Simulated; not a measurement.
# VN2: magnetic states

Aim, for VN2: find which magnetic order is lowest, then follow the energy without spin against volume.

Computed with an electronic-structure code (DFT PBE, scalar-relativistic, plane waves, PAW, unless a step's input says otherwise).

1 further run of the same task is left out (set aside as unsound or not needed).

### 1 Starting point

Symmetry: I4/mcm, No. 140, tetragonal system. Conventional cell: a = 4.301 Å, b = 4.301 Å, c = 4.983 Å, α = 90.00°, β = 90.00°, γ = 90.00°. Around V (site symmetry 422) lie 8 N at 2.13 Å. N (site symmetry m2m) is surrounded by 1 N at 1.40 Å.

Coordinates:

```
V N
1.0
    -2.15075    2.15075    2.49135
     2.15075   -2.15075    2.49135
     2.15075    2.15075   -2.49135
V N
2 4
Cartesian
  0.0000 0.0000 1.2457
  0.0000 0.0000 3.7370
  2.6459 0.4951 0.0000
  1.6556 0.4951 2.4914
  -0.4951 1.6556 2.4914
  0.4951 1.6556 0.0000
```

Source of the structure: the Crystallography Open Database. It is taken as it stands there.

### 2 The base input

input.yaml

```yaml
crystal:
  lattice:
    - [-2.15075, 2.15075, 2.49135]
    - [2.15075, -2.15075, 2.49135]
    - [2.15075, 2.15075, -2.49135]
  atoms:
    - { symbol: V, position: [0.25, 0.25, 0.0] }
    - { symbol: V, position: [0.75, 0.75, 0.0] }
    - { symbol: "N", position: [0.1151, 0.6151, 0.7302] }
    - { symbol: "N", position: [0.6151, 0.8849, 0.5] }
    - { symbol: "N", position: [0.8849, 0.3849, 0.2698] }
    - { symbol: "N", position: [0.3849, 0.1151, 0.5] }
basis:
  ecutwfc: 420
kpoints:
  mp_grid: { grid: [12, 12, 12] }
hamiltonian:
  xc: pbe
scf:
  occupations: { method: gaussian, width: 0.1 }
output:
  forces: true
  stress: true
  eigenvalues: true
  populations: true
```

It was run beforehand and gave: -1227.1169 eV/atom at zero smearing, pressure -0.93 GPa, largest force 0.412 eV/Å, no gap on the mesh, in 7 SCF cycles and 8.8 s.

### 3 Magnetic start: large parallel starting moments

input.yaml: that of step 2 with these lines changed.

```diff
@@ -6,4 +6,4 @@
   atoms:
-    - { symbol: V, position: [0.25, 0.25, 0.0] }
-    - { symbol: V, position: [0.75, 0.75, 0.0] }
+    - { symbol: V, position: [0.25, 0.25, 0.0], spin: 3.5 }
+    - { symbol: V, position: [0.75, 0.75, 0.0], spin: 3.5 }
     - { symbol: "N", position: [0.1151, 0.6151, 0.7302] }
@@ -20,2 +20,3 @@
   occupations: { method: gaussian, width: 0.1 }
+  lower_state_search: "off"
 output:
@@ -25 +26,7 @@
   populations: true
+  write_density: true
+  write_potential: true
+  elf: true
+  volumetric_format: npy
+magnetization:
+  spin_polarized: true
```

Run with:

```sh
> dft run input.yaml --threads 1 --pin off --max-ram 2560MiB --backend cpu --events-out ev --progress --plain --runs-dir out
```

Output:

```text
Warning: RAYON_NUM_THREADS=1 ignored (pool sized by the plan → 1); use --threads N
Engine: dft, x86_64-unknown-linux-gnu
Pseudopotentials: kind: paw
Pseudopotential: V, paw, valence charge 13, recommended cutoff 420 eV (normal), V.paw
Pseudopotential: N, paw, valence charge 5, recommended cutoff 420 eV (normal), N.paw
Functional definition: PBE
  parameter kappa = 0.804
  parameter beta = 0.06672455060314922
  exchange = pbe_x(kappa = kappa, mu = beta*pi^2/3)
  correlation = pbe_c(beta = beta)
Crystal: 6 atoms, lattice volume = 46.097 Å³
Basis set: ecut = 420 eV, 873 PW (Γ), exchange–correlation on 54×54×54 points (8 copies of the dense FFT grid, shifted against one another)
Bands: 33, of which v1, the nominal top of the filled ones, is band 23 counted from 1 (22 counted from 0)
Symmetry: 16 space group operations
Space group: I4/mcm (ITA 140), of the structure as read, at distance tolerance 3.6e-5 Å
Magnetic group: BNS 140.541 (UNI 1201), of the structure as read, at distance tolerance 3.6e-5 Å
k-points: 163 of 1728
Non-local potential: V, projectors of the file, l = 0: 3, l = 1: 2, l = 2: 3, l = 3: 1
Non-local potential: N, projectors of the file, l = 0: 2, l = 1: 2, l = 2: 1
PAW form: soft (Blöchl's): semilocal exchange-correlation on the pseudo side does not see the compensation charge
PAW one-centre angular grid: V, 590 points (default); XC on 64 Gauss nodes
PAW one-centre angular grid: N, 110 points (default); XC on 64 Gauss nodes
Initial density: superposition of atomic densities (chi_scale 0.1, normalization cell, long waves kept (reshape's long-wave potential 0.00 eV rms))
Starting moments: Σ|m| = 7 μB on 2 of 6 sites
Initial wavefunctions: pseudopotential atomic-orbital guess
Functional: x = pbe(κ = 0.804, μ = 0.2195149727645171), c = pbe(β = 0.06672455060314922)
SCF iter   1: F=—  HF=-7360.790458 eV  |F-HF|=—  |Δ(HF+E_count)|=         —  Δρ=1.81e-1 (↑1.10e-1 ↓1.81e-1)  dr2=8.21e0  dr2_m=7.96e0  M=1.968 μB ∫|m|=3.577 μB  β_m=0.30  ethr=3.10e-3  ⟨swp⟩=5.4  Hψ=38448  notcnv=0
preconditioner: auto → Kerker (q_TF=auto, 2.727 Å⁻¹)  [metal: Δε(μ)=0.007 eV  Ē_g=10.387 eV  σ=0.100 eV  W_gap=0.04  n_scr=14 (ndim 8)  ℏωp=30.0 eV  f_vac=0.000  D(μ)=2.69/eV (n_scr^D=18)]
spin=Collinear: Kerker preconditioning applied to the charge; magnetization (m = ρ↑ − ρ↓) channel mixes plain (no charge-response kernel on spin).
SCF iter   2: F=—  HF=-7361.157780 eV  |F-HF|=—  |Δ(HF+E_count)|=   3.67e-1  Δρ=1.25e-1 (↑1.25e-1 ↓1.23e-1)  dr2=1.58e0  dr2_m=6.00e0  M=1.465 μB ∫|m|=2.785 μB  β_m=0.30  ethr=3.10e-3  ⟨swp⟩=2.4  Hψ=19332  notcnv=0  defer=326
SCF iter   3: F=—  HF=-7361.709981 eV  |F-HF|=—  |Δ(HF+E_count)|=   5.52e-1  Δρ=9.56e-2 (↑9.48e-2 ↓9.56e-2)  dr2=9.17e-1  dr2_m=3.58e0  M=1.271 μB ∫|m|=2.464 μB  β_m=0.30  ethr=3.10e-3  ⟨swp⟩=2.0  Hψ=14446  notcnv=0  defer=326
SCF iter   4: F=—  HF=-7361.898796 eV  |F-HF|=—  |Δ(HF+E_count)|=   1.89e-1  Δρ=7.28e-2 (↑6.92e-2 ↓7.28e-2)  dr2=6.02e-2  dr2_m=2.11e0  M=1.146 μB ∫|m|=2.200 μB  β_m=0.30  ethr=1.99e-3  ⟨swp⟩=2.0  Hψ=17933  notcnv=0  defer=326
SCF iter   5: F=—  HF=-7362.170967 eV  |F-HF|=—  |Δ(HF+E_count)|=   2.72e-1  Δρ=6.10e-2 (↑6.10e-2 ↓5.38e-2)  dr2=4.24e-2  dr2_m=1.38e0  M=1.000 μB ∫|m|=1.904 μB  β_m=0.30  ethr=1.31e-4  ⟨swp⟩=2.3  Hψ=19225  notcnv=0  defer=326
SCF iter   6: F=—  HF=-7362.342164 eV  |F-HF|=—  |Δ(HF+E_count)|=   1.71e-1  Δρ=4.73e-2 (↑4.73e-2 ↓4.46e-2)  dr2=7.05e-3  dr2_m=8.91e-1  M=0.873 μB ∫|m|=1.678 μB  β_m=0.30  ethr=9.22e-5  ⟨swp⟩=1.8  Hψ=15578  notcnv=0  defer=326
SCF iter   7: F=—  HF=-7362.453448 eV  |F-HF|=—  |Δ(HF+E_count)|=   1.11e-1  Δρ=3.71e-2 (↑3.68e-2 ↓3.71e-2)  dr2=1.46e-3  dr2_m=5.76e-1  M=0.776 μB ∫|m|=1.491 μB  β_m=0.30  ethr=1.53e-5  ⟨swp⟩=1.5  Hψ=15627  notcnv=0  defer=326
SCF iter   8: F=—  HF=-7362.527689 eV  |F-HF|=—  |Δ(HF+E_count)|=   7.42e-2  Δρ=3.05e-2 (↑2.88e-2 ↓3.05e-2)  dr2=2.05e-3  dr2_m=3.72e-1  M=0.708 μB ∫|m|=1.336 μB  β_m=0.30  ethr=3.17e-6  ⟨swp⟩=2.0  Hψ=18158  notcnv=0  defer=326
SCF iter   9: F=—  HF=-7362.576435 eV  |F-HF|=—  |Δ(HF+E_count)|=   4.87e-2  Δρ=2.52e-2 (↑2.52e-2 ↓2.40e-2)  dr2=1.31e-3  dr2_m=2.55e-1  M=0.637 μB ∫|m|=1.186 μB  β_m=0.30  ethr=3.17e-6  ⟨swp⟩=2.4  Hψ=17934  notcnv=0  defer=326
Mixer restart at iter 9: flushing history
spin-set hold released at iteration 9 (site moments contracting): the magnetisation degrees of freedom join the quasi-Newton model from the next iteration; the mixer history was flushed
SCF iter  10: F=—  HF=-7362.610088 eV  |F-HF|=—  |Δ(HF+E_count)|=   3.37e-2  Δρ=2.05e-2 (↑2.05e-2 ↓2.00e-2)  dr2=7.15e-4  dr2_m=1.73e-1  M=0.581 μB ∫|m|=1.064 μB  β_m=0.47  ethr=2.85e-6  ⟨swp⟩=2.2  Hψ=15864  notcnv=0  defer=326
SCF iter  11: F=—  HF=-7362.685855 eV  |F-HF|=—  |Δ(HF+E_count)|=   7.58e-2  Δρ=9.75e-3 (↑9.75e-3 ↓7.26e-3)  dr2=4.53e-3  dr2_m=3.00e-2  M=0.320 μB ∫|m|=0.569 μB  β_m=0.65  ethr=1.55e-6  ⟨swp⟩=2.9  Hψ=22370  notcnv=0  defer=326
SCF iter  12: F=—  HF=-7362.704372 eV  |F-HF|=—  |Δ(HF+E_count)|=   1.85e-2  Δρ=3.18e-3 (↑1.26e-3 ↓3.18e-3)  dr2=2.57e-3  dr2_m=1.93e-3  M=0.155 μB ∫|m|=0.255 μB  β_m=0.70  ethr=1.55e-6  ⟨swp⟩=2.4  Hψ=22058  notcnv=0  defer=326
SCF iter  13: F=—  HF=-7362.706606 eV  |F-HF|=—  |Δ(HF+E_count)|=   2.23e-3  Δρ=1.16e-3 (↑1.16e-3 ↓1.03e-3)  dr2=4.50e-5  dr2_m=4.90e-4  M=0.090 μB ∫|m|=0.143 μB  β_m=0.85  ethr=1.55e-6  ⟨swp⟩=2.0  Hψ=17876  notcnv=0  defer=326
SCF iter  14: F=—  HF=-7362.707555 eV  |F-HF|=—  |Δ(HF+E_count)|=   9.49e-4  Δρ=5.10e-4 (↑4.57e-4 ↓5.10e-4)  dr2=6.55e-6  dr2_m=9.70e-5  M=0.037 μB ∫|m|=0.056 μB  β_m=0.92  ethr=9.78e-8  ⟨swp⟩=3.0  Hψ=19621  notcnv=0  defer=326
SCF iter  15: F=—  HF=-7362.707739 eV  |F-HF|=—  |Δ(HF+E_count)|=   1.84e-4  Δρ=2.20e-4 (↑1.16e-4 ↓2.20e-4)  dr2=4.37e-6  dr2_m=1.06e-5  M=0.010 μB ∫|m|=0.014 μB  β_m=0.96  ethr=1.42e-8  ⟨swp⟩=3.0  Hψ=20437  notcnv=0  defer=326
SCF iter  16: F=—  HF=-7362.707753 eV  |F-HF|=—  |Δ(HF+E_count)|=   1.48e-5  Δρ=3.95e-5 (↑1.61e-5 ↓3.95e-5)  dr2=2.97e-7  dr2_m=2.77e-7  M=0.001 μB ∫|m|=0.001 μB  β_m=0.98  ethr=9.50e-9  ⟨swp⟩=2.0  Hψ=18098  notcnv=0  defer=326
iter 17 did not close the SCF: its close was put off for a magnetic moment that had not settled (scf_convergence_deferred on its scf_iter line)
SCF iter  17: F=-7362.707754 eV  HF=-7362.707754 eV  |F-HF|=1.68e-9  |Δ(HF+E_count)|=   4.17e-7  Δρ=5.17e-6 (↑5.17e-6 ↓4.65e-6)  dr2=4.84e-9  dr2_m=8.64e-9  M=-0.000 μB ∫|m|=0.000 μB  β_m=0.99  ethr=2.17e-10  ⟨swp⟩=13.8  Hψ=64920  notcnv=0
iter 18 did not close the SCF: its close was put off for a magnetic moment that had not settled (scf_convergence_deferred on its scf_iter line)
SCF iter  18: F=-7362.707754 eV  HF=-7362.707754 eV  |F-HF|=1.21e-10  |Δ(HF+E_count)|=   9.27e-9  Δρ=1.13e-6 (↑1.05e-6 ↓1.13e-6)  dr2=3.09e-10  dr2_m=3.27e-10  M=-0.000 μB ∫|m|=0.000 μB  β_m=1.00  ethr=1.05e-11  ⟨swp⟩=5.0  Hψ=51862  notcnv=0
iter 19 did not close the SCF: its close was put off for a magnetic moment that had not settled (scf_convergence_deferred on its scf_iter line)
SCF iter  19: F=-7362.707754 eV  HF=-7362.707754 eV  |F-HF|=2.69e-10  |Δ(HF+E_count)|=  4.57e-10  Δρ=6.82e-7 (↑6.82e-7 ↓3.53e-7)  dr2=3.22e-10  dr2_m=5.61e-11  M=0.000 μB ∫|m|=0.000 μB  β_m=1.00  ethr=1.00e-12  ⟨swp⟩=4.3  Hψ=45621  notcnv=0
SCF iter  20: F=-7362.707754 eV  HF=-7362.707754 eV  |F-HF|=3.00e-11  |Δ(HF+E_count)|=  7.73e-11  Δρ=1.93e-7 (↑1.93e-7 ↓1.05e-7)  dr2=3.59e-11  dr2_m=2.23e-12  M=0.000 μB ∫|m|=0.000 μB  ethr=1.00e-12  ⟨swp⟩=3.9  Hψ=43419  notcnv=0
WARN: the starting moments were not kept: the SCF closed with an absolute magnetisation of 2.7e-6 μB, where they sum to 7 μB in size (2 sites). That is at most 0.1 of that sum. Measured as dr2_m measures the in/out step, that magnetisation stands 1.2e-12 eV from none, at or under the dr2_threshold of 1.0e-7 eV: it is no larger than a step whose dr2_m would equal this threshold. The system may hold no moment; this SCF shows only that its start led to no more than that. To try another start: raise the starting moments (crystal.atoms[].spin, magnetization.per_species, magnetization.initial_magnetization, or on a non-collinear deck that types none of these the spinor_matrix: blocks that start its atoms; where the total moment is fixed, keep their sum and leave initial_magnetization as it is; typed ones take the place of any that the run laid by itself, positive ones on a crystal's lanthanoids without a Hubbard term where scf.initial_density.shell_occupations: [] is typed) or, if the notice of its spin-set hold's release reads "site moments contracting" or "site moments show no strong build", lengthen the hold (scf.mixing.spin_hold: { on: { confirm: 4 } }). Each may lead to a state that holds a moment. A second SCF, from the converged charge density, with the starting moments and any scf.initial_density.shell_occupations laid on it anew, would have followed, and was not run: the deck does not ask for one (magnetization.retry_lost_moments is false, the default). To let it run, set magnetization.retry_lost_moments: true and run the deck again, where that key's refused combinations let it; where memory then withholds it, that run's warning says so.
SCF 1 converged in 20 iterations: F = -7362.707754 eV  dr2 = 3.59e-11
SCF converged after 20 iterations
Magnetization: 0.0000 μB (23.0000 up, 23.0000 down)
Absolute magnetization: 0.0000 μB (∫|ρ↑−ρ↓|, with the PAW one-centre terms)
Spin contamination: 0.0000 ħ² per cell (⟨S²⟩ above its minimum at these occupations)
Per-site moments (μB) at R_I (Å): [(-1.9363429769638794e-7, 0.8787316032113226), (-1.9363429772758726e-7, 0.8787316032113226), (1.8687950619297226e-7, 0.5776492279774091), (1.8687950612771274e-7, 0.5776492279774091), (1.868795061756591e-7, 0.5776492279774091), (1.868795061095709e-7, 0.5776492279774091)]
Free energy (F): -7362.707754 eV
Harris-Foulkes:  -7362.707754 eV  (|F-HF|=3.00e-11)
Internal energy: -7362.694679 eV  (E = F + TS)
E sigma→0 (E₀):  -7362.701216 eV
Entropy (-TS):   -0.013075 eV (-2.179 meV/atom)
Fermi energy:    17.333640 eV
--- Per-component energies (eV) ---
  E_band       = -182.988787
  E_kinetic    = 1199.950215
  E_local      = -2204.420902  (includes V_loc(G=0)·N_el)
  E_nonlocal   = 86.877086
  E_hartree    = 920.330427
  E_xc         = -503.014626
  E_vxc        = -639.034851  (∫ρ·V_xc dr)
  E_paw        = -2731.258412  (= ΣΔE_a)
  E_vpaw       = -467.021825  (= ΣTr[D̂ρ^β])
  E_aug_tail   = 0.000845  (compensation charges beyond the density's cutoff)
  E_ewald      = -4131.159312
  E_smearing   = -0.013075  (= −TS)
  E_closure    = 0.000000  (closes the sum)
  Σ components = -7362.707754   (vs F -7362.707754, Δ=0.00e0)
--- Forces (eV/Å), atoms counted from 1 ---
  atom   1  V      0.00000000     0.00000000     0.00000000
  atom   2  V      0.00000000     0.00000000     0.00000000
  atom   3  N     -0.29142509    -0.29142509     0.00000000
  atom   4  N      0.29142509    -0.29142509     0.00000000
  atom   5  N      0.29142509     0.29142509     0.00000000
  atom   6  N     -0.29142509     0.29142509     0.00000000
  max |Σ_I F_I| component: 5.55e-17 eV/Å
--- Stress (GPa, compression-positive) ---
       -0.481333       0.000000       0.000000
        0.000000      -0.481333       0.000000
        0.000000      -0.000000      -1.817152
  P = ⅓ Tr σ = -0.9266 GPa (-9.266 kbar)
--- Band table (eV; the first three rows and the last of 326) ---
  k-point 0 ↑: bands = ["-48.2660", "-48.1041", "-22.3526", "-22.1181", "-22.1181", "-22.1079", "-22.1079", "-21.4911", "-4.4718", "-1.4788", "4.2167", "4.2167", "8.7086", "8.8826", "9.1788", "10.6903", "10.6903", "13.5221", "13.9830", "14.4202", "14.6725", "14.7041", "14.7041", "18.0870", "18.2602", "18.2602", "18.6582", "19.2503", "19.5225", "19.5225", "19.5777", "21.7685", "26.2326"]
  k-point 1 ↑: bands = ["-48.2650", "-48.1050", "-22.3550", "-22.1210", "-22.1195", "-22.1087", "-22.1067", "-21.4902", "-4.4061", "-1.5572", "4.2599", "4.3216", "8.3831", "8.7287", "9.0982", "10.6565", "11.4111", "13.4338", "13.8669", "14.4291", "14.4845", "14.7386", "14.7395", "17.9847", "18.2390", "18.3878", "18.5268", "19.3751", "19.5139", "19.6814", "19.7186", "21.6198", "25.8168"]
  k-point 2 ↑: bands = ["-48.2623", "-48.1074", "-22.3615", "-22.1565", "-22.1234", "-22.1034", "-22.0829", "-21.4877", "-4.2180", "-1.7542", "4.3803", "4.4668", "7.6349", "8.7839", "9.2908", "10.5702", "12.4359", "13.2358", "13.5634", "13.9521", "14.4667", "14.7750", "14.9329", "17.9336", "18.1446", "18.2816", "18.4798", "19.5055", "19.6731", "20.0162", "20.0621", "21.2746", "25.3311"]
  k-point 162 ↓: bands = ["-48.2363", "-48.1302", "-22.4297", "-22.2660", "-22.2660", "-21.9907", "-21.9907", "-21.4648", "-2.8351", "-2.6813", "4.3503", "4.3503", "7.0081", "9.9365", "9.9365", "10.7477", "10.7765", "11.0724", "12.6378", "15.1830", "15.1830", "17.0568", "17.1604", "17.2545", "17.2578", "17.3545", "19.2702", "19.2767", "19.2767", "19.5580", "20.0413", "20.0413", "25.7540"]
--- Löwdin populations: 6 sites ---
  site symbol       q [e]    m [muB]
     0      V     12.0314    -0.0000
     1      V     12.0314    -0.0000
     2      N      5.4335     0.0000
     3      N      5.4335     0.0000
     4      N      5.4335     0.0000
     5      N      5.4335     0.0000
  spilling = 0.004423 (of n_electrons = 46.000000)
```

It took 43 s on 1 thread of Oxide Virtual Turin-like (Zen 5), shared host; peak memory 0.62 GiB.

Per atom:

```
atom  Löwdin electrons
  V1             12.03
  V2             12.03
  N3              5.43
  N4              5.43
  N5              5.43
  N6              5.43
```

The Löwdin counts miss 0.20 of the 46 electrons, which the atomic orbitals do not span, so they are no charges.

Axes a, b and c in the maps are those of this run's conventional cell (a, b, c = 4.301, 4.301, 4.983 Å).

Density in a lattice plane of the grid's cell (edges 4.30 and 4.30 Å, at 0.000 of the third edge), which holds N.

Values in e/Å³, 12 rows by 12 columns:
```
0.34 0.32 0.57 1.80 3.54 3.24 2.24 0.98 0.55 0.36 0.30 0.32
0.44 0.30 0.45 1.44 3.10 3.54 1.86 0.55 0.24 0.27 0.45 0.57
0.96 0.36 0.27 0.63 1.44 1.80 0.96 0.36 0.27 0.63 1.45 1.80
1.86 0.55 0.24 0.27 0.45 0.57 0.44 0.30 0.45 1.45 3.09 3.55
2.24 0.98 0.55 0.36 0.30 0.32 0.34 0.32 0.57 1.80 3.55 3.22
2.23 2.24 1.86 0.96 0.44 0.34 0.36 0.34 0.44 0.96 1.86 2.24
2.24 3.22 3.55 1.80 0.57 0.32 0.34 0.32 0.30 0.36 0.55 0.98
1.86 3.55 3.09 1.45 0.45 0.30 0.44 0.57 0.45 0.27 0.24 0.55
0.96 1.80 1.45 0.63 0.27 0.36 0.96 1.80 1.44 0.63 0.27 0.36
0.44 0.57 0.45 0.27 0.24 0.55 1.86 3.54 3.10 1.44 0.45 0.30
0.34 0.32 0.30 0.36 0.55 0.98 2.24 3.24 3.54 1.80 0.57 0.32
0.36 0.34 0.44 0.96 1.86 2.24 2.23 2.24 1.86 0.96 0.44 0.34
```
Columns run along the first of these edges and rows up along the second, over one cell in 12 and 12 even steps from the bottom left corner. Atoms in the plane (fractional): N at (0.62, 0.12), N at (0.88, 0.62), N at (0.38, 0.88), N at (0.12, 0.38).

ELF in the same plane.

Ten even steps from '0' (0.08) to '9' (0.86):
```
211368986336887666532111
111368973003775322111122
321257874125774100013444
641125776678973000246888
962002578999962002578999
973000246888641125776678
774100013444321257874125
775322111122111368973003
887666532111211368986336
997789974212221247998779
863368986311211123566678
730037986311122111122357
752147875212344431000147
987667752114688864200037
999987520026999987520026
688864200037987667752114
344431000147752147875212
122111122357730037986311
211123566678863368986311
221247998779997789974212
```
Columns run along the first of these edges and rows up along the second, over one cell in 24 and 20 even steps from the bottom left corner. Atoms in the plane (fractional): N at (0.62, 0.12), N at (0.88, 0.62), N at (0.38, 0.88), N at (0.12, 0.38).

Both are smooth fields of the valence electrons: close to the nuclei they are not physical.

Maxima of ELF outside the ion cores: 0.88 on the N–V line, 0.7 Å from N; 0.88 in the shell around N, 0.6 Å from N; 0.86 on the N–N line, 0.7 Å from N.

Read-out: -1227.1169 eV/atom at zero smearing, pressure -0.93 GPa, largest force 0.412 eV/Å and no gap on the mesh. The moments have vanished. The log warns that the starting moments were lost.

### 4 Start: antiferromagnetic in the cell, signs +-

input.yaml: that of step 3 with these lines changed.

```diff
@@ -6,4 +6,4 @@
   atoms:
-    - { symbol: V, position: [0.25, 0.25, 0.0], spin: 3.5 }
-    - { symbol: V, position: [0.75, 0.75, 0.0], spin: 3.5 }
+    - { symbol: V, position: [0.25, 0.25, 0.0], spin: 2.0 }
+    - { symbol: V, position: [0.75, 0.75, 0.0], spin: -2.0 }
     - { symbol: "N", position: [0.1151, 0.6151, 0.7302] }
@@ -26,6 +26,2 @@
   populations: true
-  write_density: true
-  write_potential: true
-  elf: true
-  volumetric_format: npy
 magnetization:
```

Run with:

```sh
> dft run input.yaml --threads 1 --pin off --max-ram 2560MiB --backend cpu --events-out ev --progress --plain --runs-dir out
```

Output, cut to the lines that bear on the results:

```text
Warning: RAYON_NUM_THREADS=1 ignored (pool sized by the plan → 1); use --threads N
[...]
Pseudopotentials: kind: paw
Pseudopotential: V, paw, valence charge 13, recommended cutoff 420 eV (normal), V.paw
Pseudopotential: N, paw, valence charge 5, recommended cutoff 420 eV (normal), N.paw
Functional definition: PBE
[...]
Crystal: 6 atoms, lattice volume = 46.097 Å³
Basis set: ecut = 420 eV, 873 PW (Γ), exchange–correlation on 54×54×54 points (8 copies of the dense FFT grid, shifted against one another)
Bands: 31, of which v1, the nominal top of the filled ones, is band 23 counted from 1 (22 counted from 0)
Symmetry: 8 space group operations
Space group: I422 (ITA 97), of the structure as read, at distance tolerance 3.6e-5 Å
Magnetic group: BNS 140.549 (UNI 1209), of the structure as read, at distance tolerance 3.6e-5 Å
k-points: 163 of 1728 (time reversal used)
[...]
Starting moments: Σ|m| = 4 μB on 2 of 6 sites
Starting magnetic order: antiferromagnet; an inversion exchanges its spin sublattices: spin-degenerate at every k-point
[...]
WARN: the starting moments were not kept: the SCF closed with an absolute magnetisation of 2.1e-5 μB, where they sum to 4 μB in size (2 sites). That is at most 0.1 of that sum. Measured as dr2_m measures the in/out step, that magnetisation stands 1.7e-10 eV from none, at or under the [...]
Free energy (F): -7362.707754 eV
[...]
E sigma→0 (E₀):  -7362.701216 eV
Entropy (-TS):   -0.013075 eV (-2.179 meV/atom)
Fermi energy:    17.333637 eV
[...]
--- Forces (eV/Å), atoms counted from 1 ---
  atom   1  V     -0.00000000     0.00000000     0.00000000
  atom   2  V      0.00000000     0.00000000     0.00000000
  atom   3  N     -0.29142477    -0.29142477     0.00000000
  atom   4  N      0.29142477    -0.29142477    -0.00000000
  atom   5  N      0.29142477     0.29142477     0.00000000
  atom   6  N     -0.29142477     0.29142477     0.00000000
[...]
--- Stress (GPa, compression-positive) ---
       -0.481300       0.000000       0.000000
        0.000000      -0.481300       0.000000
        0.000000       0.000000      -1.817130
  P = ⅓ Tr σ = -0.9266 GPa (-9.266 kbar)
--- Band table (eV; the first three rows and the last of 326) ---
[...]
--- Löwdin populations: 6 sites ---
  site symbol       q [e]    m [muB]
     0      V     12.0314    -0.0000
     1      V     12.0314    -0.0000
     2      N      5.4335     0.0000
     3      N      5.4335     0.0000
     4      N      5.4335     0.0000
     5      N      5.4335     0.0000
  spilling = 0.004423 (of n_electrons = 46.000000)
```

Run time: 88 s. Hardware: 1 thread of Oxide Virtual Turin-like (Zen 5), shared host; peak memory 0.68 GiB.

This run gives -1227.1169 eV/atom at zero smearing, pressure -0.93 GPa, largest force 0.412 eV/Å and no gap on the mesh. The moments have vanished. The log warns that the starting moments were lost.

(Part 1 of 2 ends here.)
